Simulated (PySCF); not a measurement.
# H2Se (hydrogen selenide) at wB97M-V/def2-TZVPPD

What is the vertical ionisation energy of H2Se (hydrogen selenide) at wB97M-V/def2-TZVPPD? Input form: a Python script.

The calculation is run with PySCF 2.14.0.

4 further runs of the same task are left out: 4 set aside as unsound or not needed. Runs told in other sessions of the task aren't counted.

### 1 The molecule

H2Se: 3 atoms, total charge 0, spin state singlet. As SMILES, `[SeH2]`. The shape comes from GFN2-xTB, which is rough for such elements, and wasn't checked as a minimum.

Bond lengths: Se1–H2 1.438 Å, Se1–H3 1.438 Å. Angles: H2–Se1–H3 91.2°.

### 2 A single-point energy at wB97M-V/def2-TZVPPD

run.py

```python
from pyscf import gto, dft

mol = gto.M(
    atom='''
Se     1.039179    -0.509149     0.519335
H      0.083998     2.023160     0.266489
H     -1.123178    -1.514030    -0.785805
''',
    basis='def2-tzvppd',
    unit='bohr',
    charge=0,
    max_memory=1860,
    verbose=4,
)

mf = dft.RKS(mol)
mf.xc = 'wb97m-v'
mf.grids.level = 5
mf.conv_tol = 1e-10
mf.nlcgrids.level = 1
mf.kernel()
if not mf.converged:
    mf = mf.newton().run(mf.mo_coeff, mf.mo_occ)

e_tot = mf.e_tot
print('Final energy', e_tot)
```

Launch:

```console
OMP_NUM_THREADS=1 python run.py
```

The log of the run:

```text
PySCF version 2.14.0

[INPUT] num. atoms = 3
[INPUT] num. electrons = 36
[INPUT] charge = 0
[INPUT] spin (= nelec alpha-beta = 2S) = 0
[INPUT] symmetry False subgroup None
[INPUT] Mole.unit = bohr
[INPUT] Symbol           X                Y                Z      unit          X                Y                Z       unit  Magmom
[INPUT]  1 Se     0.549909844867  -0.269430047763   0.274820246833 AA    1.039179000000  -0.509149000000   0.519335000000 Bohr   0.0
[INPUT]  2 H      0.044449827363   1.070610166045   0.141019905761 AA    0.083998000000   2.023160000000   0.266489000000 Bohr   0.0
[INPUT]  3 H     -0.594360201407  -0.801190172649  -0.415830098227 AA   -1.123178000000  -1.514030000000  -0.785805000000 Bohr   0.0

nuclear repulsion = 25.2735645149513
number of shells = 33
number of NR pGTOs = 150
number of NR cGTOs = 91
basis = def2-tzvppd
ecp = {}

******** <class 'pyscf.dft.rks.RKS'> ********
method = RKS
initial guess = minao
damping factor = 0
level_shift factor = 0
DIIS = <class 'pyscf.scf.diis.CDIIS'>
diis_start_cycle = 1
diis_space = 8
diis_damp = 0
SCF conv_tol = 1e-10
SCF conv_tol_grad = None
SCF max_cycles = 50
direct_scf = True
direct_scf_tol = 1e-13
XC library pyscf.dft.libxc version 7.0.0
    S. Lehtola, C. Steigemann, M. J.T. Oliveira, and M. A.L. Marques.,  SoftwareX 7, 1–5 (2018)
XC functionals = wb97m-v
radial grids:
    Treutler-Ahlrichs [JCP 102, 346 (1995); DOI:10.1063/1.469408] (M4) radial grids

becke partition: Becke, JCP 88, 2547 (1988); DOI:10.1063/1.454033
pruning grids: <function nwchem_prune>
grids dens level: 5
symmetrized grids: False
atomic radii adjust function: <function treutler_atomic_radii_adjust>
** Following is NLC and NLC Grids **
NLC functional = wb97m-v
radial grids:
    Treutler-Ahlrichs [JCP 102, 346 (1995); DOI:10.1063/1.469408] (M4) radial grids

becke partition: Becke, JCP 88, 2547 (1988); DOI:10.1063/1.454033
pruning grids: <function nwchem_prune>
grids dens level: 1
symmetrized grids: False
atomic radii adjust function: <function treutler_atomic_radii_adjust>
small_rho_cutoff = 0
Set gradient conv threshold to 1e-05
Initial guess from minao.
tot grids = 91816
tot grids = 12280
init E= -2401.62040089879
  HOMO = -0.299361348273088  LUMO = 0.0184666953398938  gap/eV = 8.64854
cycle= 1 E= -2402.59024412871  delta_E= -0.97  |g|= 0.28  |ddm|=  1.2
  HOMO = -0.339665815675649  LUMO = 0.0275804281129473  gap/eV = 9.99328
cycle= 2 E= -2402.60278025447  delta_E= -0.0125  |g|= 0.155  |ddm|= 0.264
  HOMO = -0.342893173050516  LUMO = 0.0341930295376107  gap/eV = 10.26104
cycle= 3 E= -2402.60546825922  delta_E= -0.00269  |g|= 0.0135  |ddm|= 0.0838
  HOMO = -0.34510958018501  LUMO = 0.0348911437206034  gap/eV = 10.34035
cycle= 4 E= -2402.60553448547  delta_E= -6.62e-05  |g|= 0.00697  |ddm|= 0.0195
  HOMO = -0.344063327003183  LUMO = 0.0348672066429767  gap/eV = 10.31123
cycle= 5 E= -2402.60554726965  delta_E= -1.28e-05  |g|= 0.00146  |ddm|= 0.00676
  HOMO = -0.344095600711702  LUMO = 0.0348733696768031  gap/eV = 10.31227
cycle= 6 E= -2402.60554851199  delta_E= -1.24e-06  |g|= 0.000177  |ddm|= 0.00264
  HOMO = -0.344150520193029  LUMO = 0.0348533059739538  gap/eV = 10.31322
cycle= 7 E= -2402.60554853457  delta_E= -2.26e-08  |g|= 4.58e-05  |ddm|= 0.000421
  HOMO = -0.344139221564465  LUMO = 0.0348546265575793  gap/eV = 10.31295
cycle= 8 E= -2402.60554853541  delta_E= -8.34e-10  |g|= 6.08e-06  |ddm|= 6.55e-05
  HOMO = -0.344140745364705  LUMO = 0.0348540710486622  gap/eV = 10.31297
cycle= 9 E= -2402.60554853543  delta_E= -2.68e-11  |g|= 8.29e-07  |ddm|= 1.56e-05
  HOMO = -0.344140587481714  LUMO = 0.0348541023189535  gap/eV = 10.31297
Extra cycle  E= -2402.60554853544  delta_E= -8.19e-12  |g|= 3.15e-07  |ddm|= 1.69e-06
converged SCF energy = -2402.60554853544
Final energy -2402.6055485354427
```

It took 26 s on 1 thread of Arm Neoverse V1, shared host; peak memory 0.48 GiB.

### 3 The doublet cation at the same level

calc.py

```python
from pyscf import gto, dft

molecule = gto.M(
    atom='''
Se   0.549910  -0.269430   0.274820
H    0.044450   1.070610   0.141020
H   -0.594360  -0.801190  -0.415830
''',
    charge=1,
    spin=1,
    verbose=3,
    basis='def2-tzvppd',
    max_memory=1860,
)

mf = dft.UKS(molecule)
mf.xc = 'wb97m-v'
mf.conv_tol = 1e-10
mf.nlcgrids.level = 1
mf.grids.level = 5
mf.kernel()
if not mf.converged:
    mf = mf.newton().run(mf.mo_coeff, mf.mo_occ)

e_tot = mf.e_tot
print(f'total energy: {e_tot:.8f} hartree')
```

Launch:

```console
OMP_NUM_THREADS=1 python calc.py
```

The log of the run:

```text
WARN: HOMO -0.299361359731395 >= LUMO -0.299361359731393

converged SCF energy = -2402.24482387071  <S^2> = 0.75297159  2S+1 = 2.0029694
total energy: -2402.24482387 hartree
```

Wall time 41 s (1 thread of Arm Neoverse V1, shared host); peak memory 0.48 GiB.

### 4 What came out

Level: wB97M-V/def2-TZVPPD.

```
                                          quantity           value
                        singlet H2Se: total energy  -2402.60555 Eh
                       singlet H2Se: dipole moment          0.72 D
                         singlet H2Se: HOMO energy        -9.36 eV
                         singlet H2Se: LUMO energy         0.95 eV
                       singlet H2Se: HOMO–LUMO gap        10.31 eV
                      doublet cation: total energy  -2402.24482 Eh
doublet cation: HOMO energy (highest over α and β)       -19.02 eV
 doublet cation: LUMO energy (lowest over α and β)       -10.29 eV
                              doublet cation: ⟨S²⟩           0.753
vertical ionisation energy (to the doublet cation)        9.816 eV
```

**Reading.** Removing an electron at fixed nuclei costs 9.82 eV (226 kcal/mol). −ε(HOMO) before ionisation, 9.36 eV, is 0.45 eV below this ionisation energy. Mulliken charges (singlet H2Se) run from -0.15 on Se1 to +0.08 on H2; in a basis this large or diffuse they mean little.
